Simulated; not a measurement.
# Au: a listed cell, distorted in several ways, part 2 of 2

How do energy, forces, pressure and gap of Au change under moves of single atoms, random distortions, further strains and shifts, distortions that keep the symmetry, other functionals? Each case is one self-consistent run.

DFT PBEsol, scalar-relativistic, plane waves, PAW. Earlier steps stand in the parts before.

## Step 7: A distortion that keeps the symmetry

The COD cell was measured well above room temperature, so it is larger than a cold one.

Against the listed cell: strain xx, yy, zz, yz, xz, xy = -3.2, -3.2, -3.2, +0.0, +0.0, +0.0 %.

File input.yaml:

```yaml
crystal:
  lattice:
    - [0.0, 1.979818995, 1.979818995]
    - [1.979818995, 0.0, 1.979818995]
    - [1.979818995, 1.979818995, 0.0]
  atoms:
    - { symbol: Au, position: [0.0, 0.0, 0.0] }
basis:
  ecutwfc: 420
kpoints:
  mp_grid: { grid: [18, 18, 18] }
hamiltonian:
  xc: pbesol
scf:
  occupations: { method: gaussian, width: 0.1 }
output:
  forces: true
  stress: true
  eigenvalues: true
```

What it wrote, cut to the lines that bear on the results:

```text
Warning: RAYON_NUM_THREADS=1 ignored (pool sized by the plan → 1); use --threads N
[...]
Pseudopotentials: kind: paw
Pseudopotential: Au, paw, valence charge 19, recommended cutoff 420 eV (normal), Au.paw
Functional definition: PBEsol
[...]
Crystal: 1 atoms, lattice volume = 15.521 Å³
Basis set: ecut = 420 eV, 307 PW (Γ), exchange–correlation on 40×40×40 points (8 copies of the dense FFT grid, shifted against one another)
Bands: 14, of which v1, the nominal top of the filled ones, is band 10 counted from 1 (9 counted from 0)
Symmetry: 48 space group operations
Space group: Fm-3m (ITA 225), of the structure as read, at distance tolerance 2.5e-5 Å
k-points: 195 of 5832
[...]
SCF iter   1: F=—  HF=-13007.012977 eV  |F-HF|=—  |Δ(HF+E_count)|=         —  Δρ=6.35e-3  dr2=5.45e-3  ethr=1.77e-3  ⟨swp⟩=4.8  Hψ=13887  notcnv=0
[...]
SCF iter   6: F=-13007.011250 eV  HF=-13007.011250 eV  |F-HF|=1.64e-11  |Δ(HF+E_count)|=  4.87e-10  Δρ=4.63e-7  dr2=2.46e-11  ethr=1.88e-11  ⟨swp⟩=3.0  Hψ=8791  notcnv=0
[...]
SCF converged after 6 iterations
Free energy (F): -13007.011250 eV
[...]
E sigma→0 (E₀):  -13007.010419 eV
Entropy (-TS):   -0.001661 eV (-1.661 meV/atom)
Fermi energy:    23.202995 eV
[...]
--- Forces (eV/Å), atoms counted from 1 ---
  atom   1  Au     0.00000000    -0.00000000    -0.00000000
[...]
--- Stress (GPa, compression-positive) ---
       21.088627      -0.000000      -0.000000
        0.000000      21.088627      -0.000000
       -0.000000       0.000000      21.088627
  P = ⅓ Tr σ = 21.0886 GPa (210.886 kbar)
--- Band table (eV; the first three rows and the last of 195) ---
  k-point 0: bands = ["-82.6627", "-33.9297", "-33.9297", "-33.9297", "12.2054", "17.9500", "17.9500", "17.9500", "19.7575", "19.7575", "37.4119", "41.9380", "41.9380", "41.9380"]
[...]
```

Run time: 2.5 s. Hardware: 1 thread of an Arm CPU, shared host; peak memory 0.29 GiB.

## Step 8: One atom moved

The change: atom 1 (Au) moved by 0.04 Å.

File input.yaml:

```yaml
crystal:
  lattice:
    - [0.0, 2.0455, 2.0455]
    - [2.0455, 0.0, 2.0455]
    - [2.0455, 2.0455, 0.0]
  atoms:
    - { symbol: Au, position: [-0.0109997556, 0.0109997556, 0.0109997556] }
basis:
  ecutwfc: 420
kpoints:
  mp_grid: { grid: [16, 16, 16] }
hamiltonian:
  xc: pbesol
scf:
  occupations: { method: gaussian, width: 0.1 }
output:
  forces: true
  stress: true
  eigenvalues: true
```

What it wrote, cut to the lines that bear on the results:

```text
Warning: RAYON_NUM_THREADS=1 ignored (pool sized by the plan → 1); use --threads N
[...]
Pseudopotentials: kind: paw
Pseudopotential: Au, paw, valence charge 19, recommended cutoff 420 eV (normal), Au.paw
Functional definition: PBEsol
[...]
Crystal: 1 atoms, lattice volume = 17.117 Å³
Basis set: ecut = 420 eV, 331 PW (Γ), exchange–correlation on 40×40×40 points (8 copies of the dense FFT grid, shifted against one another)
Bands: 14, of which v1, the nominal top of the filled ones, is band 10 counted from 1 (9 counted from 0)
Symmetry: 48 space group operations
Space group: Fm-3m (ITA 225), of the structure as read, at distance tolerance 2.6e-5 Å
k-points: 145 of 4096
[...]
SCF iter   1: F=—  HF=-13007.101447 eV  |F-HF|=—  |Δ(HF+E_count)|=         —  Δρ=6.22e-3  dr2=6.13e-3  ethr=1.77e-3  ⟨swp⟩=4.7  Hψ=10180  notcnv=0
[...]
SCF iter   6: F=-13007.099740 eV  HF=-13007.099740 eV  |F-HF|=3.64e-12  |Δ(HF+E_count)|=   2.52e-9  Δρ=7.97e-7  dr2=1.46e-11  ethr=8.17e-12  ⟨swp⟩=2.3  Hψ=6648  notcnv=0
[...]
SCF converged after 6 iterations
Free energy (F): -13007.099740 eV
[...]
E sigma→0 (E₀):  -13007.098997 eV
Entropy (-TS):   -0.001486 eV (-1.486 meV/atom)
Fermi energy:    20.289973 eV
[...]
--- Forces (eV/Å), atoms counted from 1 ---
  atom   1  Au     0.00000000    -0.00000000     0.00000000
[...]
--- Stress (GPa, compression-positive) ---
       -0.983598      -0.000000      -0.000000
       -0.000000      -0.983598      -0.000000
        0.000000      -0.000000      -0.983598
  P = ⅓ Tr σ = -0.9836 GPa (-9.836 kbar)
--- Band table (eV; the first three rows and the last of 145) ---
  k-point 0: bands = ["-85.1450", "-36.4452", "-36.4452", "-36.4452", "10.4410", "15.6709", "15.6709", "15.6709", "17.1949", "17.1949", "34.7483", "38.7212", "38.7212", "38.7212"]
[...]
```

Run time: 2.1 s. Hardware: 1 thread of an Arm CPU, shared host; peak memory 0.28 GiB.

## Step 9: Random moves and strain, cell strained

What differs from the listed cell: strain xx, yy, zz, yz, xz, xy = -0.9, -0.4, -1.0, -0.3, +0.5, -0.2 %.

File input.yaml:

```yaml
crystal:
  lattice:
    - [0.00560467, 2.030261025, 2.019174415]
    - [2.03784983, -0.011188885, 2.03596797]
    - [2.0229995, 2.03220425, 0.003661445]
  atoms:
    - { symbol: Au, position: [0.0, 0.0, 0.0] }
basis:
  ecutwfc: 420
kpoints:
  mp_grid: { grid: [16, 16, 16] }
hamiltonian:
  xc: pbesol
scf:
  occupations: { method: gaussian, width: 0.1 }
output:
  forces: true
  stress: true
  eigenvalues: true
```

What it wrote, cut to the lines that bear on the results:

```text
Warning: RAYON_NUM_THREADS=1 ignored (pool sized by the plan → 1); use --threads N
[...]
Pseudopotentials: kind: paw
Pseudopotential: Au, paw, valence charge 19, recommended cutoff 420 eV (normal), Au.paw
Functional definition: PBEsol
[...]
Crystal: 1 atoms, lattice volume = 16.732 Å³
Basis set: ecut = 420 eV, 331 PW (Γ), exchange–correlation on 40×40×40 points (8 copies of the dense FFT grid, shifted against one another)
Bands: 14, of which v1, the nominal top of the filled ones, is band 10 counted from 1 (9 counted from 0)
Symmetry: 2 space group operations
Space group: P-1 (ITA 2), of the structure as read, at distance tolerance 2.6e-5 Å
k-points: 2052 of 4096
[...]
SCF iter   1: F=—  HF=-13007.098551 eV  |F-HF|=—  |Δ(HF+E_count)|=         —  Δρ=6.18e-3  dr2=5.80e-3  ethr=1.77e-3  ⟨swp⟩=4.7  Hψ=144680  notcnv=0
[...]
SCF iter   6: F=-13007.096920 eV  HF=-13007.096920 eV  |F-HF|=1.64e-11  |Δ(HF+E_count)|=  1.56e-10  Δρ=4.93e-7  dr2=2.69e-11  ethr=4.05e-12  ⟨swp⟩=2.5  Hψ=93853  notcnv=0
[...]
SCF converged after 6 iterations
Free energy (F): -13007.096920 eV
[...]
E sigma→0 (E₀):  -13007.096161 eV
Entropy (-TS):   -0.001517 eV (-1.517 meV/atom)
Fermi energy:    20.944839 eV
[...]
--- Forces (eV/Å), atoms counted from 1 ---
  atom   1  Au     0.00000000     0.00000000     0.00000000
[...]
--- Stress (GPa, compression-positive) ---
        3.206175       0.168858      -0.342072
        0.168858       3.103208       0.233881
       -0.342072       0.233881       3.226437
  P = ⅓ Tr σ = 3.1786 GPa (31.786 kbar)
--- Band table (eV; the first three rows and the last of 2052) ---
  k-point 0: bands = ["-84.5905", "-35.8849", "-35.8838", "-35.8824", "10.8339", "16.1135", "16.1840", "16.2461", "17.7446", "17.7953", "35.3477", "39.2286", "39.4842", "39.6520"]
[...]
```

Run time: 27 s. Hardware: 1 thread of an Arm CPU, shared host; peak memory 0.68 GiB.

## Step 10: Another functional, on a distorted cell: r2SCAN

Against the listed cell: strain xx, yy, zz, yz, xz, xy = -0.6, -0.6, -0.6, +0.0, +0.0, +0.0 %.

File input.yaml:

```yaml
crystal:
  lattice:
    - [0.0, 2.03367701, 2.03367701]
    - [2.03367701, 0.0, 2.03367701]
    - [2.03367701, 2.03367701, 0.0]
  atoms:
    - { symbol: Au, position: [0.0, 0.0, 0.0] }
basis:
  ecutwfc: 500
kpoints:
  mp_grid: { grid: [18, 18, 18] }
hamiltonian:
  xc: r2scan
scf:
  occupations: { method: gaussian, width: 0.1 }
output:
  forces: true
  stress: true
  eigenvalues: true
```

What it wrote, cut to the lines that bear on the results:

```text
Warning: RAYON_NUM_THREADS=1 ignored (pool sized by the plan → 1); use --threads N
[...]
Pseudopotentials: kind: paw
Pseudopotential: Au, paw, valence charge 19, recommended cutoff 500 eV (meta_gga), Au.paw
Functional definition: r2SCAN
[...]
Crystal: 1 atoms, lattice volume = 16.822 Å³
Basis set: ecut = 500 eV, 411 PW (Γ), exchange–correlation on 96×96×96 points (64 copies of the dense FFT grid, shifted against one another)
Bands: 14, of which v1, the nominal top of the filled ones, is band 10 counted from 1 (9 counted from 0)
Symmetry: 48 space group operations
Space group: Fm-3m (ITA 225), of the structure as read, at distance tolerance 2.6e-5 Å
k-points: 195 of 5832
[...]
SCF iter   1: F=—  HF=-13163.501422 eV  |F-HF|=—  |Δ(HF+E_count)|=         —  Δρ=1.48e-2  dr2=3.72e-2  dr2_τ=3.41e-3  ethr=1.77e-3  ⟨swp⟩=4.8  Hψ=14077  notcnv=0
[...]
SCF iter   6: F=-13163.494036 eV  HF=-13163.494036 eV  |F-HF|=3.15e-9  |Δ(HF+E_count)|=   4.71e-8  Δρ=7.50e-6  dr2=7.30e-9  dr2_τ=2.54e-10  ethr=5.26e-10  ⟨swp⟩=6.2  Hψ=11710  notcnv=0
[...]
SCF converged after 6 iterations
Free energy (F): -13163.494036 eV
[...]
E sigma→0 (E₀):  -13163.493422 eV
Entropy (-TS):   -0.001228 eV (-1.228 meV/atom)
Fermi energy:    20.838745 eV
[...]
--- Forces (eV/Å), atoms counted from 1 ---
  atom   1  Au    -0.00000000     0.00000000    -0.00000000
[...]
--- Stress (GPa, compression-positive) ---
        7.336555      -0.000000      -0.000000
        0.000000       7.336555      -0.000000
       -0.000000      -0.000000       7.336555
  P = ⅓ Tr σ = 7.3366 GPa (73.366 kbar)
--- Band table (eV; the first three rows and the last of 195) ---
  k-point 0: bands = ["-86.8407", "-37.5991", "-37.5991", "-37.5991", "10.6207", "15.8176", "15.8176", "15.8176", "17.3878", "17.3878", "35.9707", "40.1682", "40.1682", "40.1682"]
[...]
```

It took 6.5 s on 1 thread of an Arm CPU, shared host; peak memory 0.37 GiB.

## Step 11: Results

What follows sums up all 2 parts.

```
step                                             case  energy (meV/atom)  pressure (GPa)  largest force (eV/Å)  gap on the mesh (eV)
   2                       a change within a subgroup               +0.0           -10.9                  0.00                  0.00
   3     another functional, on a distorted cell: LDA                n/a           -14.5                  0.00                  0.00
   4           random moves and strain, cell strained              -34.1            -5.8                  0.00                  0.00
   5           random moves and strain, cell strained             +98.0*           -16.0                  0.00                  0.00
   6  another functional, on a distorted cell: r2SCAN                n/a             7.8                  0.00                  0.00
   7             a distortion that keeps the symmetry             +34.5*            21.1                  0.00                  0.00
   8                                   one atom moved              -54.0            -1.0                  0.00                  0.00
   9           random moves and strain, cell strained              -51.2             3.2                  0.00                  0.00
  10  another functional, on a distorted cell: r2SCAN                n/a             7.3                  0.00                  0.00
```

Energies are counted from step 2, with the smearing taken to zero; a star marks another k mesh, which can shift energies by itself, so starred rows don't rank against the others. Other atoms or functionals have another zero of energy (n/a). A gap of 0.00 means none on the mesh at this level.

What this shows: With one atom in the cell, moving it shifts the whole crystal, so no force arises from that. The distorted cells of the listed formula and level show no gap on the mesh. Spin-orbit coupling is left out for Au.
